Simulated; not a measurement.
# AlGaN₂: a line through an energy map, part 2 of 2

How does the energy of AlGaN₂ (P3m1, No. 156; 4 atoms in the cell) vary with lattice constant c, at lattice constant a (and b) = 3.098 Å?

DFT PBE, scalar-relativistic, plane waves, PAW.

## (5) The run at (3.098 Å, 5.006 Å)

File input.yaml:

```yaml
crystal:
  lattice:
    - [3.0981, 0.0, 0.0]
    - [-1.54905, 2.6830333035, 0.0]
    - [0.0, 0.0, 5.0056]
  atoms:
    - { symbol: Al, position: [0.0, 0.0, 0.9992699355] }
    - { symbol: Ga, position: [0.6666666667, 0.3333333333, 0.4972431078] }
    - { symbol: "N", position: [0.6666666667, 0.3333333333, 0.1117038913] }
    - { symbol: "N", position: [0.0, 0.0, 0.6281830753] }
basis:
  ecutwfc: 520.0
kpoints:
  mp_grid: { grid: [12, 12, 6] }
hamiltonian:
  xc: pbe
scf:
  occupations: { method: gaussian, width: 0.05 }
output:
  forces: true
  stress: true
  eigenvalues: true
```

Started as:

```console
> dft run input.yaml --threads 1 --pin off --max-ram 2048MiB --backend cpu --events-out ev --progress --plain --runs-dir out
```

The log of the run, shortened:

```text
Warning: RAYON_NUM_THREADS=1 ignored (pool sized by the plan → 1); use --threads N
[...]
Pseudopotentials: kind: paw
Pseudopotential: Al, paw, valence charge 3, recommended cutoff 420 eV (normal), Al.paw
Pseudopotential: Ga, paw, valence charge 13, recommended cutoff 420 eV (normal), Ga.paw
Pseudopotential: N, paw, valence charge 5, recommended cutoff 420 eV (normal), N.paw
Functional definition: PBE
[...]
Crystal: 4 atoms, lattice volume = 41.608 Å³
Basis set: ecut = 520 eV, 1099 PW (Γ), exchange–correlation on 48×48×80 points (8 copies of the dense FFT grid, shifted against one another)
Bands: 17, of which v1, the nominal top of the filled ones, is band 13 counted from 1 (12 counted from 0)
Symmetry: 6 space group operations
Space group: P3m1 (ITA 156), of the structure as read, at distance tolerance 3.5e-5 Å
k-points: 100 of 864 (time reversal used)
[...]
SCF iter   6: F=-5091.997435 eV  HF=-5091.997435 eV  |F-HF|=8.40e-9  |Δ(HF+E_count)|=   6.55e-8  Δρ=6.39e-6  dr2=1.14e-8  ethr=3.85e-10  ⟨swp⟩=5.0  Hψ=8038  notcnv=0
[...]
SCF converged after 6 iterations
Free energy (F): -5091.997435 eV
[...]
E sigma→0 (E₀):  -5091.997435 eV
Fermi energy:    10.822521 eV
[...]
--- Forces (eV/Å), atoms counted from 1 ---
  atom   1  Al     0.00000000    -0.00000000     0.11298214
  atom   2  Ga    -0.00000000     0.00000000    -0.01595219
  atom   3  N      0.00000000     0.00000000    -0.05941427
  atom   4  N     -0.00000000    -0.00000000    -0.03762040
[...]
--- Stress (GPa, compression-positive) ---
       15.536585      -0.000000       0.000000
       -0.000000      15.536585       0.000000
        0.000000       0.000000      16.663551
  P = ⅓ Tr σ = 15.9122 GPa (159.122 kbar)
--- Band table (eV; the first three rows and the last of 100) ---
  k-point 0: bands = ["-6.8357", "-5.3922", "-4.0137", "-4.0137", "-3.7014", "-3.7014", "-2.9422", "2.3355", "8.0088", "8.0088", "9.0715", "9.2018", "9.2018", "12.4427", "15.0931", "19.2429", "20.0642"]
[...]
```

Run time: 9.2 s. Hardware: 1 thread of Arm Neoverse V1, shared host; peak memory 0.39 GiB.

Energy on the map's scale: 37 meV/atom.

## (6) The run at (3.098 Å, 5.280 Å)

input.yaml: that of step 5 with these lines changed.

```diff
@@ -4,3 +4,3 @@
     - [-1.54905, 2.6830333035, 0.0]
-    - [0.0, 0.0, 5.0056]
+    - [0.0, 0.0, 5.2799]
   atoms:
@@ -22 +22,5 @@
   eigenvalues: true
+  write_density: true
+  write_potential: true
+  elf: true
+  volumetric_format: npy
```

Started as:

```console
> dft run input.yaml --threads 1 --pin off --max-ram 2048MiB --backend cpu --events-out ev --progress --plain --runs-dir out
```

The log of the run:

```text
[... 34 lines left out ...]
SCF 1 converged in 6 iterations: F = -5092.047243 eV  dr2 = 6.07e-9
SCF converged after 6 iterations
Free energy (F): -5092.047243 eV
Harris-Foulkes:  -5092.047243 eV  (|F-HF|=1.94e-9)
Internal energy: -5092.047243 eV  (E = F + TS)
E sigma→0 (E₀):  -5092.047243 eV
Fermi energy:    9.892604 eV
--- Per-component energies (eV) ---
  E_band       = 0.658698
  E_kinetic    = 406.230677
  E_local      = -2589.728720  (includes V_loc(G=0)·N_el)
  E_nonlocal   = 530.416522
  E_hartree    = 1178.449696
  E_xc         = -230.580370
  E_vxc        = -242.035120  (∫ρ·V_xc dr)
  E_paw        = -2715.773501  (= ΣΔE_a)
  E_vpaw       = -461.126317  (= ΣTr[D̂ρ^β])
  E_aug_tail   = 0.000008  (compensation charges beyond the density's cutoff)
  E_ewald      = -1671.061555
  E_smearing   = -0.000000  (= −TS)
  E_closure    = -0.000000  (closes the sum)
  Σ components = -5092.047243   (vs F -5092.047243, Δ=0.00e0)
--- Forces (eV/Å), atoms counted from 1 ---
  atom   1  Al     0.00000000     0.00000000    -0.41256462
  atom   2  Ga    -0.00000000    -0.00000000    -0.45282390
  atom   3  N      0.00000000     0.00000000     0.36811424
  atom   4  N      0.00000000     0.00000000     0.49726691
  max |Σ_I F_I| component: 7.37e-6 eV/Å
--- Stress (GPa, compression-positive) ---
       11.230921       0.000000      -0.000000
        0.000000      11.230921       0.000000
       -0.000000       0.000000      -7.861221
  P = ⅓ Tr σ = 4.8669 GPa (48.669 kbar)
--- Band table (eV; the first three rows and the last of 100) ---
  k-point 0: bands = ["-7.1754", "-5.9405", "-4.7460", "-4.7460", "-4.4556", "-4.4556", "-3.8487", "1.8179", "7.5514", "7.5514", "8.2010", "8.5774", "8.5774", "11.2071", "14.4640", "17.8300", "19.4775"]
  k-point 1: bands = ["-7.1025", "-5.9801", "-4.7461", "-4.7461", "-4.4558", "-4.4558", "-4.0009", "2.2021", "7.5070", "7.5804", "7.5804", "8.5456", "8.5456", "11.8063", "14.4873", "17.6690", "19.0956"]
  k-point 2: bands = ["-6.9186", "-6.0985", "-4.7461", "-4.7461", "-4.4562", "-4.4562", "-4.2789", "3.1729", "6.1780", "7.6452", "7.6452", "8.4753", "8.4753", "12.8377", "14.4532", "17.3514", "18.3097"]
  k-point 99: bands = ["-6.1482", "-5.0631", "-4.6468", "-4.5326", "-4.4832", "-3.8938", "-2.6724", "2.5198", "3.6301", "4.3056", "4.4978", "7.0460", "7.2269", "14.5742", "15.2184", "15.5283", "15.9366"]
```

It took 13 s on 1 thread of Arm Neoverse V1, shared host; peak memory 0.38 GiB.

Density in a lattice plane of the grid's cell (edges 3.10 and 5.28 Å, at 0.000 of the third edge), which holds Al and N.

Ten even steps from '0' (0.06 e/Å³) to '9' (3.63 e/Å³):
```
00000000000000
00000000000000
00000000000000
11100000000011
43210000000123
87421000001247
99631000001369
99631000001369
76421100011246
32211000001122
11000000000001
00000000000000
00000000000000
00000000000000
00000000000000
00000000000000
00000011100000
00000111110000
00000111110000
00000000000000
```
Columns run along the first of these edges and rows up along the second, over one cell in 14 and 20 even steps from the bottom left corner. Atoms in the plane (fractional): Al at (1.00, 1.00), N at (1.00, 0.63).

ELF in the same plane.

Values, 12 rows by 8 columns:
```
0.06 0.06 0.15 0.29 0.32 0.29 0.15 0.06
0.83 0.73 0.35 0.11 0.06 0.11 0.35 0.73
0.87 0.85 0.66 0.21 0.06 0.21 0.66 0.85
0.21 0.68 0.77 0.35 0.13 0.35 0.77 0.68
0.24 0.70 0.77 0.29 0.18 0.29 0.77 0.70
0.74 0.76 0.54 0.23 0.22 0.22 0.54 0.76
0.41 0.36 0.24 0.18 0.20 0.18 0.24 0.36
0.06 0.07 0.10 0.17 0.19 0.17 0.10 0.07
0.06 0.10 0.22 0.39 0.45 0.39 0.22 0.10
0.07 0.19 0.51 0.65 0.67 0.65 0.51 0.19
0.01 0.06 0.65 0.76 0.75 0.76 0.64 0.05
0.05 0.00 0.43 0.69 0.68 0.69 0.43 0.02
```
Columns run along the first of these edges and rows up along the second, over one cell in 8 and 12 even steps from the bottom left corner. Atoms in the plane (fractional): Al at (1.00, 1.00), N at (1.00, 0.63).

Both are smooth fields of the valence electrons: close to the nuclei they are not physical.

Maxima of ELF outside the ion cores: 0.90 on the N–Al line, 0.8 Å from N; 0.84 on the N–Ga line, 0.7 Å from N; 0.81 in the shell around N, 0.7 Å from N.

Energy on the map's scale: 25 meV/atom.

## (7) Point (3.098 Å, 5.417 Å)

input.yaml: that of step 6 with these lines changed.

```diff
@@ -4,3 +4,3 @@
     - [-1.54905, 2.6830333035, 0.0]
-    - [0.0, 0.0, 5.2799]
+    - [0.0, 0.0, 5.417]
   atoms:
@@ -22,5 +22 @@
   eigenvalues: true
-  write_density: true
-  write_potential: true
-  elf: true
-  volumetric_format: npy
```

Started as:

```console
> dft run input.yaml --threads 1 --pin off --max-ram 2048MiB --backend cpu --events-out ev --progress --plain --runs-dir out
```

The log of the run, shortened:

```text
[...]
SCF converged after 6 iterations
Free energy (F): -5091.959222 eV
[...]
E sigma→0 (E₀):  -5091.959222 eV
Fermi energy:    9.439792 eV
[...]
--- Forces (eV/Å), atoms counted from 1 ---
  atom   1  Al     0.00000000    -0.00000000    -0.46713401
  atom   2  Ga    -0.00000000     0.00000000    -0.47819980
  atom   3  N      0.00000000     0.00000000     0.38601224
  atom   4  N      0.00000000    -0.00000000     0.55931988
[...]
--- Stress (GPa, compression-positive) ---
        9.496650      -0.000000       0.000000
       -0.000000       9.496650       0.000000
        0.000000       0.000000     -16.553467
  P = ⅓ Tr σ = 0.8133 GPa (8.133 kbar)
--- Band table (eV; the first three rows and the last of 100) ---
  k-point 0: bands = ["-7.3447", "-6.1996", "-5.0936", "-5.0936", "-4.8153", "-4.8153", "-4.2667", "1.5880", "7.3342", "7.3342", "7.7900", "8.2908", "8.2908", "10.5880", "14.1597", "17.1692", "18.7236"]
[...]
```

Run time: 11 s. Hardware: 1 thread of Arm Neoverse V1, shared host; peak memory 0.4 GiB.

On the map this point reads 47 meV/atom.

## (8) Point (3.098 Å, 5.554 Å)

input.yaml: that of step 7 with these lines changed.

```diff
@@ -4,3 +4,3 @@
     - [-1.54905, 2.6830333035, 0.0]
-    - [0.0, 0.0, 5.417]
+    - [0.0, 0.0, 5.5542]
   atoms:
```

Started as:

```console
> dft run input.yaml --threads 1 --pin off --max-ram 2048MiB --backend cpu --events-out ev --progress --plain --runs-dir out
```

The log of the run, shortened:

```text
[...]
SCF converged after 6 iterations
Free energy (F): -5091.815941 eV
[...]
E sigma→0 (E₀):  -5091.815941 eV
Fermi energy:    8.995845 eV
[...]
--- Forces (eV/Å), atoms counted from 1 ---
  atom   1  Al     0.00000000     0.00000000    -0.42109486
  atom   2  Ga    -0.00000000    -0.00000000    -0.41231371
  atom   3  N      0.00000000    -0.00000000     0.31093738
  atom   4  N      0.00000000     0.00000000     0.52251191
[...]
--- Stress (GPa, compression-positive) ---
        7.986222       0.000000      -0.000000
        0.000000       7.986222       0.000000
       -0.000000       0.000000     -23.428896
  P = ⅓ Tr σ = -2.4855 GPa (-24.855 kbar)
--- Band table (eV; the first three rows and the last of 100) ---
  k-point 0: bands = ["-7.5139", "-6.4484", "-5.4295", "-5.4295", "-5.1637", "-5.1637", "-4.6642", "1.3733", "7.1245", "7.1245", "7.3938", "8.0190", "8.0190", "9.9718", "13.8572", "16.5395", "17.9905"]
[...]
```

It took 10 s on 1 thread of Arm Neoverse V1, shared host; peak memory 0.4 GiB.

That is 83 meV/atom from the zero.

## (9) What came out

This closing draws on all 2 parts.

| lattice constant c (Å) | step | energy (meV/atom) | slope (meV/atom per Å) | pressure (GPa) | band gap on the k-mesh (eV) | largest force on an atom (eV/Å) |
| --- | --- | --- | --- | --- | --- | --- |
| 4.731 | 3 | 159 | −707 | 32.4 | 3.67 | 1.46 |
| 4.869 | 4 | 82 | −435 | 23.3 | 3.52 | 0.66 |
| 5.006 | 5 | 37 | −216 | 15.9 | 3.24 | 0.11 |
| 5.143 | – | 20 | −40 | 9.8 | 2.94 | 0.31 |
| 5.280 | 6 | 25 | 102 | 4.9 | 2.63 | 0.50 |
| 5.417 | 7 | 47 | 215 | 0.8 | 2.30 | 0.56 |
| 5.554 | 8 | 83 | 304 | −2.5 | 1.95 | 0.52 |

Energies count from the relaxed crystal. Rows without a step come from runs not printed here or follow by symmetry. Slopes come from the forces (and the stress, where the cell changes), not from differences of energies.

In words: The lowest point of the line is at 5.143 Å, 20 meV/atom from the zero. Energies and slopes round the minimum, fitted together, put the minimum at 5.1784 Å, with a curvature of about 1100 meV/atom per Å². The highest point computed, at 4.731 Å, lies 139 meV/atom above the lowest. This is one cut through a surface in two coordinates; the map's lowest point lies off it. A rigid map gives upper bounds: relaxing the other coordinates can only lower a point.

The gaps are Kohn-Sham values of a semilocal functional, not quasiparticle or optical gaps. Such gaps usually fall short of the measured ones.
